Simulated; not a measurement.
# Sr2Re: from a guess to a relaxed structure

Where does this trial cell of Sr2Re go when cell and atoms are let free?

Method: DFT PBE, scalar-relativistic, plane waves, PAW.

### Step 1. The structure to begin with

It takes space group Fm-3m (No. 225, cubic). The conventional cell has a = 6.311 Å, b = 6.311 Å, c = 6.311 Å, α = 90.00°, β = 90.00°, γ = 90.00°. Sr (site symmetry -43m) has 4 Re at 2.73 Å as nearest neighbours. Re (site symmetry m-3m) is surrounded by 8 Sr at 2.73 Å.

Coordinates:

```
Sr Re
1.0
     0.00000    3.15561    3.15561
     3.15561    0.00000    3.15561
     3.15561    3.15561    0.00000
Sr Re
2 1
Direct
  0.25000 0.25000 0.25000
  0.75000 0.75000 0.75000
  0.00000 0.00000 0.00000
```

Recipe of the guess: species swapped into a database cell of CrH2 (Fm-3m, No. 225), with Re on the Cr sites and Sr on the H sites. Lengths come from tabulated atomic sizes and are only a guess.

### Step 2. A first look at the guess

Contents of input.yaml:

```yaml
crystal:
  lattice:
    - [0.0, 3.15561411, 3.15561411]
    - [3.15561411, 0.0, 3.15561411]
    - [3.15561411, 3.15561411, 0.0]
  atoms:
    - { symbol: Sr, position: [0.25, 0.25, 0.25] }
    - { symbol: Sr, position: [0.75, 0.75, 0.75] }
    - { symbol: Re, position: [0.0, 0.0, 0.0] }
basis:
  ecutwfc: 420
kpoints:
  mp_grid: { grid: [6, 6, 6] }
hamiltonian:
  xc: pbe
scf:
  occupations: { method: gaussian, width: 0.1 }
  lower_state_search: "off"
output:
  forces: true
  stress: true
  eigenvalues: true
```

Run with:

```bash
$ dft run input.yaml --threads 1 --pin off --max-ram 2048MiB --backend cpu --events-out ev --progress --plain --runs-dir out
```

What it wrote, cut to the lines that bear on the results:

```text
[...]
SCF converged after 7 iterations
Free energy (F): -17949.427034 eV
[...]
E sigma→0 (E₀):  -17949.415557 eV
Entropy (-TS):   -0.022955 eV (-7.652 meV/atom)
Fermi energy:    14.473266 eV
[...]
--- Forces (eV/Å), atoms counted from 1 ---
  atom   1  Sr     0.00000000     0.00000000     0.00000000
  atom   2  Sr     0.00000000    -0.00000000     0.00000000
  atom   3  Re    -0.00000000     0.00000000    -0.00000000
[...]
--- Stress (GPa, compression-positive) ---
       36.021128      -0.000000      -0.000000
        0.000000      36.021128      -0.000000
       -0.000000      -0.000000      36.021128
  P = ⅓ Tr σ = 36.0211 GPa (360.211 kbar)
--- Band table (eV; the first three rows and the last of 16) ---
  k-point 0: bands = ["-63.3403", "-25.4692", "-25.4692", "-25.4692", "-19.6509", "-19.0729", "-2.3488", "-2.3488", "-2.3488", "-1.0332", "-1.0332", "-1.0332", "10.5211", "12.5560", "12.5560", "15.2157", "15.2157", "15.2157", "15.2813", "15.2813", "15.2813", "20.2405"]
[...]
```

Wall time 1.1 s (1 thread of Intel Xeon 6975P-C (Granite Rapids), shared host); peak memory 0.36 GiB.

From the probe: pressure 36.0 GPa, largest force 0.00 eV/Å, gap on this mesh none (metal). A guess like this is first relaxed loosely on the coarse mesh.

### Step 3. Coarse relaxation

Edit input.yaml of step 2 so:

```diff
@@ -22 +22,6 @@
   eigenvalues: true
+relax:
+  adjacent_minimum: "off"
+  f_tol: 0.04
+  max_steps: 70
+  cell: { stress_tol: 0.4 }
```

Run with:

```bash
$ dft run input.yaml --threads 1 --pin off --max-ram 2048MiB --backend cpu --events-out ev --progress --plain --runs-dir out
```

What it wrote:

```text
Warning: RAYON_NUM_THREADS=1 ignored (pool sized by the plan → 1); use --threads N
Engine: dft, x86_64-unknown-linux-gnu
Pseudopotentials: kind: paw
Pseudopotential: Sr, paw, valence charge 10, recommended cutoff 420 eV (normal), Sr.paw
Pseudopotential: Re, paw, valence charge 15, recommended cutoff 420 eV (normal), Re.paw
Functional definition: PBE
  parameter kappa = 0.804
  parameter beta = 0.06672455060314922
  exchange = pbe_x(kappa = kappa, mu = beta*pi^2/3)
  correlation = pbe_c(beta = beta)
Crystal: 3 atoms, lattice volume = 62.847 Å³
Basis set: ecut = 420 eV, 1243 PW (Γ), exchange–correlation on 60×60×60 points (8 copies of the dense FFT grid, shifted against one another)
Bands: 22, of which v1, the nominal top of the filled ones, is band 18 counted from 1 (17 counted from 0)
Symmetry: 48 space group operations
Space group: Fm-3m (ITA 225), of the structure as read, at distance tolerance 4.0e-5 Å
k-points: 16 of 216
Non-local potential: Sr, projectors of the file, l = 0: 3, l = 1: 2, l = 2: 2
Non-local potential: Re, projectors of the file, l = 0: 3, l = 1: 2, l = 2: 2, l = 3: 1
PAW form: soft (Blöchl's): semilocal exchange-correlation on the pseudo side does not see the compensation charge
PAW one-centre angular grid: Sr, 110 points (default); XC on 64 Gauss nodes
PAW one-centre angular grid: Re, 590 points (default); XC on 64 Gauss nodes
Initial density: superposition of atomic densities (neutral atoms: chi_scale 0, normalization atom), corrected by the library's trained network
Initial wavefunctions: pseudopotential atomic-orbital guess
Functional: x = pbe(κ = 0.804, μ = 0.2195149727645171), c = pbe(β = 0.06672455060314922)
SCF iter   1: F=—  HF=-17949.444499 eV  |F-HF|=—  |Δ(HF+E_count)|=         —  Δρ=1.10e-2  dr2=1.15e-1  ethr=1.77e-3  ⟨swp⟩=6.7  Hψ=1860  notcnv=0
preconditioner: auto → Kerker (q_TF=auto, 2.475 Å⁻¹)  [metal: Δε(μ)=0.044 eV  Ē_g=11.643 eV  σ=0.100 eV  W_gap=0.24  n_scr=14 (ndim 8)  ℏωp=22.5 eV  f_vac=0.000  D(μ)=4.44/eV (n_scr^D=58)]
SCF iter   2: F=—  HF=-17949.426780 eV  |F-HF|=—  |Δ(HF+E_count)|=   1.77e-2  Δρ=3.72e-3  dr2=3.27e-3  ethr=3.29e-4  ⟨swp⟩=2.0  Hψ=532  notcnv=0  defer=1
SCF iter   3: F=—  HF=-17949.426919 eV  |F-HF|=—  |Δ(HF+E_count)|=   1.39e-4  Δρ=2.06e-3  dr2=1.06e-3  ethr=9.33e-6  ⟨swp⟩=1.9  Hψ=396  notcnv=0  defer=1
SCF iter   4: F=—  HF=-17949.427012 eV  |F-HF|=—  |Δ(HF+E_count)|=   9.33e-5  Δρ=2.15e-4  dr2=3.03e-5  ethr=3.04e-6  ⟨swp⟩=2.1  Hψ=526  notcnv=0  defer=1
SCF iter   5: F=—  HF=-17949.427034 eV  |F-HF|=—  |Δ(HF+E_count)|=   2.12e-5  Δρ=6.51e-5  dr2=4.97e-6  ethr=8.66e-8  ⟨swp⟩=2.1  Hψ=468  notcnv=0  defer=1
SCF iter   6: F=—  HF=-17949.427034 eV  |F-HF|=—  |Δ(HF+E_count)|=   8.45e-7  Δρ=2.45e-5  dr2=7.14e-7  ethr=1.42e-8  ⟨swp⟩=2.0  Hψ=387  notcnv=0  defer=1
SCF iter   7: F=-17949.427034 eV  HF=-17949.427034 eV  |F-HF|=3.48e-8  |Δ(HF+E_count)|=   3.90e-8  Δρ=7.00e-6  dr2=5.64e-8  ethr=2.86e-10  ⟨swp⟩=4.8  Hψ=1603  notcnv=0
SCF 1 converged in 7 iterations: F = -17949.427034 eV  dr2 = 5.64e-8
relax step   1: F+E_penalty+E_count = -17949.42703428 eV  Δ(F+E_penalty+E_count) = +0.000e0 eV  max|allowed force component| = 1.234e-17 eV/Å  Δτ_max = 0.0000 Å  P = +36.021 GPa  Ω = 62.847 Å³  (7 SCF iters, dr2 threshold 1.00e-7 eV, accepted)
Crystal: 3 atoms, lattice volume = 72.493 Å³
Basis set: ecut = 420 eV, 1411 PW (Γ), exchange–correlation on 60×60×60 points (8 copies of the dense FFT grid, shifted against one another)
Initial density: handed on by an earlier stage of this run
Initial wavefunctions: those handed on with the density
iter 1 solved again at ethr=4.56e-4 eV; its pass at ethr=3.10e-3 eV (dr2=1.60e-1 eV) is discarded
SCF iter   1: F=—  HF=-17951.064022 eV  |F-HF|=—  |Δ(HF+E_count)|=         —  Δρ=1.05e-2  dr2=1.61e-1  ethr=4.56e-4  ⟨swp⟩=1.0  Hψ=1999  notcnv=0
preconditioner: auto → Kerker (q_TF=auto, 2.416 Å⁻¹)  [metal: Δε(μ)=0.099 eV  Ē_g=11.367 eV  σ=0.100 eV  W_gap=0.50  n_scr=14 (ndim 8)  ℏωp=20.9 eV  f_vac=0.003  D(μ)=7.12/eV (n_scr^D=88)]
SCF iter   2: F=—  HF=-17951.040364 eV  |F-HF|=—  |Δ(HF+E_count)|=   2.37e-2  Δρ=5.52e-3  dr2=2.41e-2  ethr=4.56e-4  ⟨swp⟩=2.0  Hψ=407  notcnv=0
SCF iter   3: F=—  HF=-17951.034845 eV  |F-HF|=—  |Δ(HF+E_count)|=   5.52e-3  Δρ=2.62e-3  dr2=6.92e-3  ethr=6.89e-5  ⟨swp⟩=1.9  Hψ=506  notcnv=0
SCF iter   4: F=—  HF=-17951.034006 eV  |F-HF|=—  |Δ(HF+E_count)|=   8.39e-4  Δρ=7.77e-4  dr2=9.31e-4  ethr=1.98e-5  ⟨swp⟩=2.1  Hψ=615  notcnv=0
SCF iter   5: F=—  HF=-17951.034014 eV  |F-HF|=—  |Δ(HF+E_count)|=   8.03e-6  Δρ=2.35e-4  dr2=7.46e-5  ethr=2.66e-6  ⟨swp⟩=1.7  Hψ=450  notcnv=0
SCF iter   6: F=—  HF=-17951.034017 eV  |F-HF|=—  |Δ(HF+E_count)|=   3.42e-6  Δρ=5.49e-5  dr2=1.64e-6  ethr=2.13e-7  ⟨swp⟩=2.6  Hψ=521  notcnv=0
SCF iter   7: F=-17951.034018 eV  HF=-17951.034018 eV  |F-HF|=4.55e-9  |Δ(HF+E_count)|=   5.48e-7  Δρ=1.07e-5  dr2=6.80e-8  ethr=8.57e-10  ⟨swp⟩=6.9  Hψ=1708  notcnv=0
SCF 2 converged in 7 iterations: F = -17951.034018 eV  dr2 = 6.80e-8
relax step   2: F+E_penalty+E_count = -17951.03401805 eV  Δ(F+E_penalty+E_count) = -1.607e0 eV  max|allowed force component| = 1.804e-16 eV/Å  Δτ_max = 0.0000 Å  P = +19.132 GPa  Ω = 72.493 Å³  energy of the carried Pulay correction = -2.052e-3 eV  (7 SCF iters, dr2 threshold 3.00e-7 eV, accepted)
Crystal: 3 atoms, lattice volume = 83.080 Å³
Basis set: ecut = 420 eV, 1639 PW (Γ), exchange–correlation on 60×60×60 points (8 copies of the dense FFT grid, shifted against one another)
iter 1 solved again at ethr=1.80e-4 eV; its pass at ethr=3.10e-3 eV (dr2=6.29e-2 eV) is discarded
SCF iter   1: F=—  HF=-17951.926966 eV  |F-HF|=—  |Δ(HF+E_count)|=         —  Δρ=6.53e-3  dr2=6.41e-2  ethr=1.80e-4  ⟨swp⟩=1.1  Hψ=1998  notcnv=0
preconditioner: auto → Kerker (q_TF=auto, 2.362 Å⁻¹)  [metal: Δε(μ)=0.027 eV  Ē_g=11.093 eV  σ=0.100 eV  W_gap=0.15  n_scr=14 (ndim 8)  ℏωp=19.5 eV  f_vac=0.005  D(μ)=9.64/eV (n_scr^D=136)]
SCF iter   2: F=—  HF=-17951.919295 eV  |F-HF|=—  |Δ(HF+E_count)|=   7.67e-3  Δρ=3.98e-3  dr2=2.80e-2  ethr=1.80e-4  ⟨swp⟩=1.0  Hψ=352  notcnv=0
SCF iter   3: F=—  HF=-17951.914797 eV  |F-HF|=—  |Δ(HF+E_count)|=   4.50e-3  Δρ=1.06e-3  dr2=1.90e-3  ethr=8.01e-5  ⟨swp⟩=2.9  Hψ=577  notcnv=0
SCF iter   4: F=—  HF=-17951.914764 eV  |F-HF|=—  |Δ(HF+E_count)|=   3.34e-5  Δρ=4.25e-4  dr2=1.89e-4  ethr=5.43e-6  ⟨swp⟩=2.2  Hψ=551  notcnv=0
SCF iter   5: F=—  HF=-17951.914768 eV  |F-HF|=—  |Δ(HF+E_count)|=   4.05e-6  Δρ=1.25e-4  dr2=1.92e-5  ethr=5.40e-7  ⟨swp⟩=2.1  Hψ=578  notcnv=0
SCF iter   6: F=—  HF=-17951.914769 eV  |F-HF|=—  |Δ(HF+E_count)|=   9.70e-7  Δρ=3.20e-5  dr2=1.18e-6  ethr=5.49e-8  ⟨swp⟩=2.9  Hψ=657  notcnv=0
SCF iter   7: F=-17951.914769 eV  HF=-17951.914769 eV  |F-HF|=5.89e-9  |Δ(HF+E_count)|=   3.83e-7  Δρ=7.35e-6  dr2=6.21e-8  ethr=8.57e-10  ⟨swp⟩=6.9  Hψ=1669  notcnv=0
SCF 3 converged in 7 iterations: F = -17951.914769 eV  dr2 = 6.21e-8
relax step   3: F+E_penalty+E_count = -17951.91476914 eV  Δ(F+E_penalty+E_count) = -8.808e-1 eV  max|allowed force component| = 1.303e-16 eV/Å  Δτ_max = 0.0000 Å  P = +8.555 GPa  Ω = 83.080 Å³  energy of the carried Pulay correction = -3.995e-3 eV  (7 SCF iters, dr2 threshold 3.00e-7 eV, accepted)
[... 12 lines left out ...]
relax step   4: F+E_penalty+E_count = -17952.26707471 eV  Δ(F+E_penalty+E_count) = -3.523e-1 eV  max|allowed force component| = 6.399e-17 eV/Å  Δτ_max = 0.0000 Å  P = +1.566 GPa  Ω = 94.960 Å³  energy of the carried Pulay correction = -5.871e-3 eV  (7 SCF iters, dr2 threshold 3.00e-7 eV, accepted)
[... 11 lines left out ...]
relax step   5: F+E_penalty+E_count = -17952.28295453 eV  Δ(F+E_penalty+E_count) = -1.588e-2 eV  max|allowed force component| = 1.793e-17 eV/Å  Δτ_max = 0.0000 Å  P = -0.298 GPa  Ω = 99.270 Å³  energy of the carried Pulay correction = -6.486e-3 eV  (6 SCF iters, dr2 threshold 3.00e-7 eV, accepted)
[... 11 lines left out ...]
relax step   6: F+E_penalty+E_count = -17952.34443371 eV  Δ(F+E_penalty+E_count) = -6.148e-2 eV  max|allowed force component| = 1.388e-17 eV/Å  Δτ_max = 0.0000 Å  P = +0.762 GPa  Ω = 99.270 Å³  stress off target by 7.62e-1 GPa  SCF on the basis re-selected at this cell (its energy is not comparable with the rows above)  (6 SCF iters)
[... 13 lines left out ...]
relax step   7: F+E_penalty+E_count = -17952.34990899 eV  Δ(F+E_penalty+E_count) = -5.475e-3 eV  max|allowed force component| = 4.626e-18 eV/Å  Δτ_max = 0.0000 Å  P = +0.184 GPa  Ω = 101.228 Å³  energy of the carried Pulay correction = -2.442e-4 eV  (6 SCF iters, dr2 threshold 3.00e-7 eV, accepted)
iter 1 solved again at ethr=4.35e-7 eV; its pass at ethr=3.10e-3 eV (dr2=1.52e-4 eV) is discarded
SCF iter   1: F=—  HF=-17952.350148 eV  |F-HF|=—  |Δ(HF+E_count)|=         —  Δρ=3.30e-5  dr2=1.38e-7  ethr=4.35e-7  ⟨swp⟩=3.5  Hψ=2894  notcnv=0
eigensolver tolerance schedule: the retry pair's looser diagonalisation over-reported the residual by 1102.21 of it (diagonalisation noise at 0.18 of the residual, at the tolerance the schedule requests for it); recorded, not acted on — ethr = c·dr2/N_el stays at c = 1.0e-1
preconditioner: auto → Kerker (q_TF=auto, 2.286 Å⁻¹)  [metal: Δε(μ)=0.042 eV  Ē_g=10.781 eV  σ=0.100 eV  W_gap=0.23  n_scr=14 (ndim 8)  ℏωp=17.7 eV  f_vac=0.000  D(μ)=12.82/eV (n_scr^D=168)]
SCF iter   2: F=—  HF=-17952.350152 eV  |F-HF|=—  |Δ(HF+E_count)|=   3.57e-6  Δρ=1.71e-5  dr2=3.82e-8  ethr=3.94e-10  ⟨swp⟩=3.2  Hψ=770  notcnv=0
SCF iter   3: F=—  HF=-17952.350153 eV  |F-HF|=—  |Δ(HF+E_count)|=   8.06e-7  Δρ=1.48e-6  dr2=1.94e-9  ethr=1.09e-10  ⟨swp⟩=2.0  Hψ=628  notcnv=0
iter 4 did not close the SCF: its close was put off for the readings that it lacked (scf_convergence_deferred on its scf_iter line)
SCF iter   4: F=-17952.350153 eV  HF=-17952.350153 eV  |F-HF|=3.57e-10  |Δ(HF+E_count)|=  8.44e-10  Δρ=5.59e-7  dr2=6.15e-10  ethr=5.53e-12  ⟨swp⟩=2.6  Hψ=571  notcnv=0
iter 5 did not close the SCF: its close was put off for the readings that it lacked (scf_convergence_deferred on its scf_iter line)
SCF iter   5: F=-17952.350153 eV  HF=-17952.350153 eV  |F-HF|=1.82e-11  |Δ(HF+E_count)|=  4.58e-10  Δρ=3.13e-7  dr2=1.06e-10  ethr=1.76e-12  ⟨swp⟩=2.0  Hψ=425  notcnv=0
SCF iter   6: F=-17952.350153 eV  HF=-17952.350153 eV  |F-HF|=3.64e-12  |Δ(HF+E_count)|=  3.64e-12  Δρ=7.17e-8  dr2=1.26e-11  ethr=1.00e-12  ⟨swp⟩=2.9  Hψ=1153  notcnv=0
SCF 8 converged in 6 iterations: F = -17952.350153 eV  dr2 = 1.26e-11
relax step   8: F+E_penalty+E_count = -17952.35015281 eV  Δ(F+E_penalty+E_count) = -2.438e-4 eV  max|allowed force component| = 3.335e-17 eV/Å  Δτ_max = 0.0000 Å  P = +0.182 GPa  Ω = 101.228 Å³  stress off target by 1.82e-1 GPa  SCF on the basis re-selected at this cell (its energy is not comparable with the rows above)  (6 SCF iters)
basis re-selected at this cell: Δ(F+E_penalty+E_count) = -2.438e-4 eV, ΔP = -0.002 GPa vs the last step (what re-selecting the basis moved, of the pressure what is left beyond the Pulay correction that the steps carried, after the strain that the cell walked since its last selection, with what the two solves' SCF thresholds leave and, on support functions, any second-order correction that the steps lacked; it is no measure of the basis error at this ecutwfc). This SCF's stress stands 1.82e-1 GPa from its target on what of the cell is left free (relax.cell.stress_tol is 4.00e-1 GPa) and its largest allowed force component is 3.33e-17 eV/Å (relax.f_tol is 4.00e-2 eV/Å): within both
SCF converged after 6 iterations
Free energy (F): -17952.350153 eV
Harris-Foulkes:  -17952.350153 eV  (|F-HF|=3.64e-12)
Internal energy: -17952.286075 eV  (E = F + TS)
E sigma→0 (E₀):  -17952.318114 eV
Entropy (-TS):   -0.064078 eV (-21.359 meV/atom)
Fermi energy:    8.169183 eV
--- Per-component energies (eV) ---
  E_band       = -460.137074
  E_kinetic    = 1027.768352
  E_local      = -3036.950291  (includes V_loc(G=0)·N_el)
  E_nonlocal   = 461.134900
  E_hartree    = 967.929073
  E_xc         = -745.241482
  E_vxc        = -621.450982  (∫ρ·V_xc dr)
  E_paw        = -14050.213403  (= ΣΔE_a)
  E_vpaw       = -226.497219  (= ΣTr[D̂ρ^β])
  E_aug_tail   = -0.000077  (compensation charges beyond the density's cutoff)
  E_ewald      = -2576.713148
  E_smearing   = -0.064078  (= −TS)
  E_closure    = 0.000000  (closes the sum)
  Σ components = -17952.350153   (vs F -17952.350153, Δ=0.00e0)
--- Forces (eV/Å), atoms counted from 1 ---
  atom   1  Sr    -0.00000000    -0.00000000     0.00000000
  atom   2  Sr     0.00000000     0.00000000    -0.00000000
  atom   3  Re    -0.00000000    -0.00000000    -0.00000000
  max |Σ_I F_I| component: 1.62e-17 eV/Å
--- Stress (GPa, compression-positive) ---
        0.182241       0.000000       0.000000
        0.000000       0.182241      -0.000000
        0.000000      -0.000000       0.182241
  P = ⅓ Tr σ = 0.1822 GPa (1.822 kbar)
--- Band table (eV; the first three rows and the last of 16) ---
  k-point 0: bands = ["-70.0932", "-32.0433", "-32.0433", "-32.0433", "-26.5226", "-26.4276", "-8.7394", "-8.7394", "-8.7394", "-8.3960", "-8.3960", "-8.3960", "4.1470", "7.5065", "7.5065", "8.2751", "8.2751", "8.2751", "9.2123", "9.2123", "9.2123", "12.1916"]
  k-point 1: bands = ["-70.0932", "-32.0437", "-32.0433", "-32.0433", "-26.5154", "-26.4338", "-8.7185", "-8.7179", "-8.7179", "-8.4330", "-8.4208", "-8.4208", "4.4470", "7.5857", "7.5857", "8.0893", "8.2202", "8.2202", "8.9045", "9.4426", "9.4426", "12.1724"]
  k-point 2: bands = ["-70.0932", "-32.0444", "-32.0434", "-32.0434", "-26.4969", "-26.4505", "-8.6671", "-8.6584", "-8.6584", "-8.5154", "-8.4870", "-8.4870", "5.2015", "7.7655", "7.7655", "7.8311", "8.1282", "8.1282", "8.2444", "9.9539", "9.9539", "12.2283"]
  k-point 15: bands = ["-70.0932", "-32.0446", "-32.0439", "-32.0435", "-26.4795", "-26.4656", "-8.8526", "-8.8003", "-8.6795", "-8.4719", "-8.3533", "-8.3281", "6.3085", "7.3360", "7.3444", "7.4619", "8.1264", "8.2777", "8.6971", "10.0241", "10.6229", "11.1657"]
--- Relaxed structure (6 steps of the walk, 6 accepted, 2 SCFs on fresh bases) ---
  F+E_penalty+E_count = -17952.35015281 eV   max|allowed force component| = 3.335e-17 eV/Å   (the final SCF, on the basis selected at the relaxed cell)
  cell:  # Å, volume = 101.2281 Å³
    - [-1.8130880850788275e-35, 3.6990511293566937, 3.6990511293566937]
    - [3.6990511293566937, 2.4586971498003802e-33, 3.6990511293566937]
    - [3.6990511293566937, 3.6990511293566937, 3.460872222968302e-33]
  atoms:
    - { symbol: Sr, position: [0.25, 0.25, 0.25] }
    - { symbol: Sr, position: [0.75, 0.75, 0.75] }
    - { symbol: Re, position: [-2.652925628346073e-35, 8.448833042046727e-35, -8.109767160440838e-35] }
```

It took 8.7 s on 1 thread of Intel Xeon 6975P-C (Granite Rapids), shared host; peak memory 0.42 GiB.

Step by step:

```csv
step,energy from step 1 (eV/cell),largest force component (eV/Å),pressure (GPa),volume (Å³)
1,0.0000,0.0000,36.02,62.85
2,-1.6070,0.0000,19.13,72.49
3,-2.4877,0.0000,8.56,83.08
4,-2.8400,0.0000,1.57,94.96
5,-2.8559,0.0000,-0.30,99.27
6,-2.9174,0.0000,0.76,99.27
7,-2.9229,0.0000,0.18,101.23
8,-2.9231,0.0000,0.18,101.23
```

Step 1 is the start. Steps 6, 8 each repeat the geometry before them on a plane-wave basis chosen anew, so the energy can jump there without any move.

Lengths and angles in the start's conventional setting:

|  | before | after | change |
| --- | --- | --- | --- |
| a (Å) | 6.311 | 7.398 | +17.2 % |
| b (Å) | 6.311 | 7.398 | +17.2 % |
| c (Å) | 6.311 | 7.398 | +17.2 % |
| volume (Å³/atom) | 20.95 | 33.74 | +61.1 % |
| shortest distance (Å) | 2.733 | 3.203 | +17.2 % |
| space group (0.01 Å) | Fm-3m | Fm-3m | same |

The run keeps the 48 symmetry operations of the start, so it could not have lowered the symmetry.

### Step 4. Spin check on a coarse mesh

Contents of input.yaml:

```yaml
crystal:
  lattice:
    - [0.0, 3.6990511294, 3.6990511294]
    - [3.6990511294, 0.0, 3.6990511294]
    - [3.6990511294, 3.6990511294, 0.0]
  atoms:
    - { symbol: Sr, position: [0.25, 0.25, 0.25] }
    - { symbol: Sr, position: [0.75, 0.75, 0.75] }
    - { symbol: Re, position: [0.0, 0.0, 0.0], spin: 1.0 }
basis:
  ecutwfc: 420
kpoints:
  mp_grid: { grid: [4, 4, 4] }
hamiltonian:
  xc: pbe
scf:
  occupations: { method: gaussian, width: 0.1 }
  lower_state_search: "off"
output:
  forces: true
  stress: true
  eigenvalues: true
  populations: true
magnetization:
  spin_polarized: true
```

Run with:

```bash
$ dft run input.yaml --threads 1 --pin off --max-ram 2048MiB --backend cpu --events-out ev --progress --plain --runs-dir out
```

What it wrote, cut to the lines that bear on the results:

```text
[...]
SCF converged after 15 iterations
Magnetization: 1.8778 μB (18.4389 up, 16.5611 down)
Absolute magnetization: 2.2860 μB (∫|ρ↑−ρ↓|, with the PAW one-centre terms)
Spin contamination: 0.1458 ħ² per cell (⟨S²⟩ above its minimum at these occupations)
Per-site moments (μB) at R_I (Å): [(0.007129842372249236, 1.3214323022826415), (0.0071298423722495775, 1.3214323022826413), (1.7582751651315105, 1.3214323022826413)]
[...]
        1.256919       0.000000      -0.000000
       -0.000000       1.256919       0.000000
        0.000000      -0.000000       1.256919
  P = ⅓ Tr σ = 1.2569 GPa (12.569 kbar)
--- Band table (eV; the first three rows and the last of 16) ---
[... band rows left out ...]
[...]
--- Löwdin populations: 3 sites ---
  site symbol       q [e]    m [muB]
     0     Sr      8.8336    -0.0723
     1     Sr      8.8336    -0.0723
     2     Re     16.3418     2.1038
  spilling = 0.028314 (of n_electrons = 35.000000)
```

It took 2.2 s on 1 thread of Intel Xeon 6975P-C (Granite Rapids), shared host; peak memory 0.4 GiB.

By site:

```csv
atom,moment in the atom's sphere (μB),Löwdin electrons
Sr1,0.01,8.83
Sr2,0.01,8.83
Re3,1.76,16.34
```

The Löwdin counts miss 0.99 of the 35 electrons, which the atomic orbitals do not span, so they are no charges.

The same cell is solved with trial moments on Re. The largest site moment that stays is 1.76 μB and the cell's total 1.88 μB. The workflow keeps spin only above 0.25 μB on a site, so spin is kept from here on.

[end of part 1 of 3]
